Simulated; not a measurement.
**AlInSb2: shifting one sublattice**

Aim: for AlInSb2, measure how stiffly every In atom is held.

Program: an electronic-structure code. Level of theory: DFT PBE, scalar-relativistic, plane waves, PAW. These are calculated values, not measurements.

## (1) The starting structure

It takes space group P-4m2 (No. 115, tetragonal). Conventional cell: a = 4.506 Å, b = 4.506 Å, c = 6.349 Å, α = 90.00°, β = 90.00°, γ = 90.00°. Around Al (site symmetry -4m2) lie 4 Sb at 2.70 Å. In (site symmetry -4m2) is surrounded by 4 Sb at 2.82 Å. Sb (site symmetry 2mm) is surrounded by 2 Al at 2.70 Å and 2 In at 2.82 Å.

Coordinates:

```xyz
4
Lattice="4.5062 0.0000 0.0000 0.0000 4.5062 0.0000 0.0000 0.0000 6.3488" Properties=species:S:1:pos:R:3 pbc="T T T"
Al    0.0000    0.0000    0.0000
In    2.2531    2.2531    3.1744
Sb    0.0000    2.2531    1.4816
Sb    2.2531    0.0000    4.8672
```

The structure comes from the Materials Project (structure only).

## (2) Probe: one point at the start

input.yaml

```yaml
crystal:
  lattice:
    - [4.50616554, 0.0, 0.0]
    - [0.0, 4.50616554, 0.0]
    - [0.0, 0.0, 6.34882299]
  atoms:
    - { symbol: Al, position: [0.0, 0.0, 0.0] }
    - { symbol: In, position: [0.5, 0.5, 0.5] }
    - { symbol: Sb, position: [0.0, 0.5, 0.23336537] }
    - { symbol: Sb, position: [0.5, 0.0, 0.76663463] }
basis:
  ecutwfc: 350.0
kpoints:
  mp_grid: { grid: [4, 4, 4] }
hamiltonian:
  xc: pbe
scf:
  occupations: { method: gaussian, width: 0.1 }
output:
  forces: true
  stress: true
  eigenvalues: true
```

Command:

```bash
$ dft run input.yaml --threads 1 --pin off --max-ram 2560MiB --backend cpu --events-out ev --progress --plain --runs-dir out
```

The log of the run (excerpt; [...] marks lines left out):

```text
Warning: basis.ecutwfc = 350 eV is below the records' recommended 420 eV, and the density's cutoff is lower with it unless basis.ecutrho_ratio is high enough to keep the records' density cutoff: compare with a run at a higher cutoff
Warning: RAYON_NUM_THREADS=1 ignored (pool sized by the plan → 1); use --threads N
[...]
Pseudopotentials: kind: paw
Pseudopotential: Al, paw, valence charge 3, recommended cutoff 420 eV (normal), Al.paw
Pseudopotential: In, paw, valence charge 13, recommended cutoff 420 eV (normal), In.paw
Pseudopotential: Sb, paw, valence charge 15, recommended cutoff 420 eV (normal), Sb.paw
Functional definition: PBE
[...]
Crystal: 4 atoms, lattice volume = 128.916 Å³
Basis set: ecut = 350 eV, 1923 PW (Γ), exchange–correlation on 60×60×80 points (8 copies of the dense FFT grid, shifted against one another)
Bands: 28, of which v1, the nominal top of the filled ones, is band 23 counted from 1 (22 counted from 0)
Symmetry: 8 space group operations
Space group: P-4m2 (ITA 115), of the structure as read, at distance tolerance 5.1e-5 Å
k-points: 18 of 64 (time reversal used)
[...]
SCF iter   1: F=—  HF=-19104.760824 eV  |F-HF|=—  |Δ(HF+E_count)|=         —  Δρ=1.51e-3  dr2=5.33e-3  ethr=1.77e-3  ⟨swp⟩=7.2  Hψ=2357  notcnv=0
[...]
SCF iter   7: F=-19104.757164 eV  HF=-19104.757164 eV  |F-HF|=5.26e-8  |Δ(HF+E_count)|=   4.29e-7  Δρ=3.79e-6  dr2=2.31e-8  ethr=2.17e-10  ⟨swp⟩=7.1  Hψ=2336  notcnv=0
[...]
SCF converged after 7 iterations
Free energy (F): -19104.757164 eV
[...]
E sigma→0 (E₀):  -19104.757156 eV
Entropy (-TS):   -0.000016 eV (-0.004 meV/atom)
Fermi energy:    6.833339 eV
[...]
--- Forces (eV/Å), atoms counted from 1 ---
  atom   1  Al    -0.00000000     0.00000000     0.00000000
  atom   2  In     0.00000000     0.00000000     0.00000000
  atom   3  Sb     0.00000000     0.00000000    -0.09538170
  atom   4  Sb     0.00000000     0.00000000     0.09538170
[...]
--- Stress (GPa, compression-positive) ---
        1.406326       0.000000      -0.000000
        0.000000       1.406326       0.000000
       -0.000000       0.000000       0.996050
  P = ⅓ Tr σ = 1.2696 GPa (12.696 kbar)
--- Band table (eV; the first three rows and the last of 18) ---
  k-point 0: bands = ["-21.7783", "-21.7783", "-21.7706", "-21.7692", "-21.7616", "-21.7616", "-21.7538", "-21.7533", "-21.7461", "-21.7439", "-7.8923", "-7.8327", "-7.8327", "-7.7846", "-7.7713", "-3.9937", "-2.0874", "0.9619", "4.3547", "4.3547", "6.4450", "6.6016", "6.6016", "7.0509", [...]
[...]
```

It took 5.1 s on 1 thread of Arm Neoverse V2, shared host; peak memory 0.32 GiB.

No relaxation comes first: the listed cell is the starting point.

## (3) Zero of the scan

input.yaml: that of step 2 with these lines changed.

```diff
@@ -17,3 +17,3 @@
 scf:
-  occupations: { method: gaussian, width: 0.1 }
+  occupations: { method: gaussian, width: 0.05 }
 output:
```

Command:

```bash
$ dft run input.yaml --threads 1 --pin off --max-ram 2560MiB --backend cpu --events-out ev --progress --plain --runs-dir out
```

The log of the run (excerpt; [...] marks lines left out):

```text
Warning: basis.ecutwfc = 350 eV is below the records' recommended 420 eV, and the density's cutoff is lower with it unless basis.ecutrho_ratio is high enough to keep the records' density cutoff: compare with a run at a higher cutoff
Warning: RAYON_NUM_THREADS=1 ignored (pool sized by the plan → 1); use --threads N
[...]
Pseudopotentials: kind: paw
Pseudopotential: Al, paw, valence charge 3, recommended cutoff 420 eV (normal), Al.paw
Pseudopotential: In, paw, valence charge 13, recommended cutoff 420 eV (normal), In.paw
Pseudopotential: Sb, paw, valence charge 15, recommended cutoff 420 eV (normal), Sb.paw
Functional definition: PBE
[...]
Crystal: 4 atoms, lattice volume = 128.916 Å³
Basis set: ecut = 350 eV, 1923 PW (Γ), exchange–correlation on 60×60×80 points (8 copies of the dense FFT grid, shifted against one another)
Bands: 28, of which v1, the nominal top of the filled ones, is band 23 counted from 1 (22 counted from 0)
Symmetry: 8 space group operations
Space group: P-4m2 (ITA 115), of the structure as read, at distance tolerance 5.1e-5 Å
k-points: 18 of 64 (time reversal used)
[...]
SCF iter   1: F=—  HF=-19104.760816 eV  |F-HF|=—  |Δ(HF+E_count)|=         —  Δρ=1.51e-3  dr2=5.33e-3  ethr=1.77e-3  ⟨swp⟩=7.5  Hψ=2395  notcnv=0
[...]
SCF iter   7: F=-19104.757163 eV  HF=-19104.757163 eV  |F-HF|=5.26e-8  |Δ(HF+E_count)|=   4.27e-7  Δρ=3.77e-6  dr2=2.29e-8  ethr=2.17e-10  ⟨swp⟩=7.3  Hψ=2353  notcnv=0
[...]
SCF converged after 7 iterations
Free energy (F): -19104.757163 eV
[...]
E sigma→0 (E₀):  -19104.757163 eV
Fermi energy:    6.828117 eV
[...]
--- Forces (eV/Å), atoms counted from 1 ---
  atom   1  Al    -0.00000000     0.00000000     0.00000000
  atom   2  In    -0.00000000     0.00000000     0.00000000
  atom   3  Sb     0.00000000     0.00000000    -0.09537610
  atom   4  Sb     0.00000000     0.00000000     0.09537610
[...]
--- Stress (GPa, compression-positive) ---
        1.406091       0.000000      -0.000000
        0.000000       1.406091       0.000000
       -0.000000       0.000000       0.995719
  P = ⅓ Tr σ = 1.2693 GPa (12.693 kbar)
--- Band table (eV; the first three rows and the last of 18) ---
[... band rows left out ...]
[...]
```

Wall time 4.8 s (1 thread of Arm Neoverse V2, shared host); peak memory 0.32 GiB.

The reference gives a free energy of -19104.7572 eV, pressure 1.27 GPa, largest force 0.095 eV/Å and gap on the mesh 0.45 eV.

## (4) Next: shifting one sublattice

Every In atom is moved by x along the Cartesian unit vector (0.707, 0.707, 0.000); the cell and all other atoms stay fixed. Forces below are components along that vector, summed over the moved atoms.

## (5) Point x = -0.500 Å

input.yaml: that of step 3 with these lines changed.

```diff
@@ -7,3 +7,3 @@
     - { symbol: Al, position: [0.0, 0.0, 0.0] }
-    - { symbol: In, position: [0.5, 0.5, 0.5] }
+    - { symbol: In, position: [0.4215400794, 0.4215400794, 0.5] }
     - { symbol: Sb, position: [0.0, 0.5, 0.23336537] }
```

Command:

```bash
$ dft run input.yaml --threads 1 --pin off --max-ram 2560MiB --backend cpu --events-out ev --progress --plain --runs-dir out
```

The log of the run (excerpt; [...] marks lines left out):

```text
Warning: basis.ecutwfc = 350 eV is below the records' recommended 420 eV, and the density's cutoff is lower with it unless basis.ecutrho_ratio is high enough to keep the records' density cutoff: compare with a run at a higher cutoff
Warning: RAYON_NUM_THREADS=1 ignored (pool sized by the plan → 1); use --threads N
[...]
Pseudopotentials: kind: paw
Pseudopotential: Al, paw, valence charge 3, recommended cutoff 420 eV (normal), Al.paw
Pseudopotential: In, paw, valence charge 13, recommended cutoff 420 eV (normal), In.paw
Pseudopotential: Sb, paw, valence charge 15, recommended cutoff 420 eV (normal), Sb.paw
Functional definition: PBE
[...]
Crystal: 4 atoms, lattice volume = 128.916 Å³
Basis set: ecut = 350 eV, 1923 PW (Γ), exchange–correlation on 60×60×80 points (8 copies of the dense FFT grid, shifted against one another)
Bands: 28, of which v1, the nominal top of the filled ones, is band 23 counted from 1 (22 counted from 0)
Symmetry: 2 space group operations
Space group: C2 (ITA 5), of the structure as read, at distance tolerance 5.1e-5 Å
k-points: 24 of 64 (time reversal used)
[...]
SCF iter   1: F=—  HF=-19104.018972 eV  |F-HF|=—  |Δ(HF+E_count)|=         —  Δρ=1.28e-3  dr2=2.69e-3  ethr=1.77e-3  ⟨swp⟩=7.5  Hψ=3344  notcnv=0
[...]
SCF iter   7: F=-19104.017670 eV  HF=-19104.017670 eV  |F-HF|=2.72e-8  |Δ(HF+E_count)|=   1.46e-7  Δρ=7.39e-6  dr2=6.54e-8  ethr=2.17e-10  ⟨swp⟩=9.2  Hψ=3074  notcnv=0
[...]
SCF converged after 7 iterations
Free energy (F): -19104.017670 eV
[...]
E sigma→0 (E₀):  -19104.017664 eV
Entropy (-TS):   -0.000011 eV (-0.003 meV/atom)
Fermi energy:    7.052207 eV
[...]
--- Forces (eV/Å), atoms counted from 1 ---
  atom   1  Al     0.19729534     0.19729534     0.00000000
  atom   2  In     1.93581219     1.93581219     0.00000000
  atom   3  Sb    -2.19743265     0.06432796    -0.86520082
  atom   4  Sb     0.06432796    -2.19743265     0.86520082
[...]
--- Stress (GPa, compression-positive) ---
        2.763814      -1.478506       3.552252
       -1.478506       2.763814      -3.552252
        3.552252      -3.552252       4.403065
  P = ⅓ Tr σ = 3.3102 GPa (33.102 kbar)
--- Band table (eV; the first three rows and the last of 24) ---
[... band rows left out ...]
[...]
```

Wall time 6.9 s (1 thread of Arm Neoverse V2, shared host); peak memory 0.33 GiB.

## (6) x = 0.375 Å

input.yaml: that of step 5 with these lines changed.

```diff
@@ -7,3 +7,3 @@
     - { symbol: Al, position: [0.0, 0.0, 0.0] }
-    - { symbol: In, position: [0.4215400794, 0.4215400794, 0.5] }
+    - { symbol: In, position: [0.5588449405, 0.5588449405, 0.5] }
     - { symbol: Sb, position: [0.0, 0.5, 0.23336537] }
```

Command:

```bash
$ dft run input.yaml --threads 1 --pin off --max-ram 2560MiB --backend cpu --events-out ev --progress --plain --runs-dir out
```

The log of the run (excerpt; [...] marks lines left out):

```text
Warning: basis.ecutwfc = 350 eV is below the records' recommended 420 eV, and the density's cutoff is lower with it unless basis.ecutrho_ratio is high enough to keep the records' density cutoff: compare with a run at a higher cutoff
Warning: RAYON_NUM_THREADS=1 ignored (pool sized by the plan → 1); use --threads N
[...]
Pseudopotentials: kind: paw
Pseudopotential: Al, paw, valence charge 3, recommended cutoff 420 eV (normal), Al.paw
Pseudopotential: In, paw, valence charge 13, recommended cutoff 420 eV (normal), In.paw
Pseudopotential: Sb, paw, valence charge 15, recommended cutoff 420 eV (normal), Sb.paw
Functional definition: PBE
[...]
Crystal: 4 atoms, lattice volume = 128.916 Å³
Basis set: ecut = 350 eV, 1923 PW (Γ), exchange–correlation on 60×60×80 points (8 copies of the dense FFT grid, shifted against one another)
Bands: 28, of which v1, the nominal top of the filled ones, is band 23 counted from 1 (22 counted from 0)
Symmetry: 2 space group operations
Space group: C2 (ITA 5), of the structure as read, at distance tolerance 5.1e-5 Å
k-points: 24 of 64 (time reversal used)
[...]
SCF iter   1: F=—  HF=-19104.329118 eV  |F-HF|=—  |Δ(HF+E_count)|=         —  Δρ=1.31e-3  dr2=3.38e-3  ethr=1.77e-3  ⟨swp⟩=7.5  Hψ=3354  notcnv=0
[...]
SCF iter   7: F=-19104.327543 eV  HF=-19104.327543 eV  |F-HF|=4.21e-9  |Δ(HF+E_count)|=   1.50e-7  Δρ=6.35e-6  dr2=5.41e-8  ethr=2.17e-10  ⟨swp⟩=7.8  Hψ=3275  notcnv=0
[...]
SCF converged after 7 iterations
Free energy (F): -19104.327543 eV
[...]
E sigma→0 (E₀):  -19104.327540 eV
Entropy (-TS):   -0.000005 eV (-0.001 meV/atom)
Fermi energy:    6.987765 eV
[...]
--- Forces (eV/Å), atoms counted from 1 ---
  atom   1  Al    -0.15127792    -0.15127792     0.00000000
  atom   2  In    -1.55362594    -1.55362594     0.00000000
  atom   3  Sb     1.69284292     0.01206204    -0.54186296
  atom   4  Sb     0.01206204     1.69284292     0.54186296
[...]
--- Stress (GPa, compression-positive) ---
        2.182415      -0.860071      -2.627969
       -0.860071       2.182415       2.627969
       -2.627969       2.627969       2.952067
  P = ⅓ Tr σ = 2.4390 GPa (24.390 kbar)
--- Band table (eV; the first three rows and the last of 24) ---
[... band rows left out ...]
[...]
```

Wall time 6.2 s (1 thread of Arm Neoverse V2, shared host); peak memory 0.33 GiB.

[end of part 1 of 2]
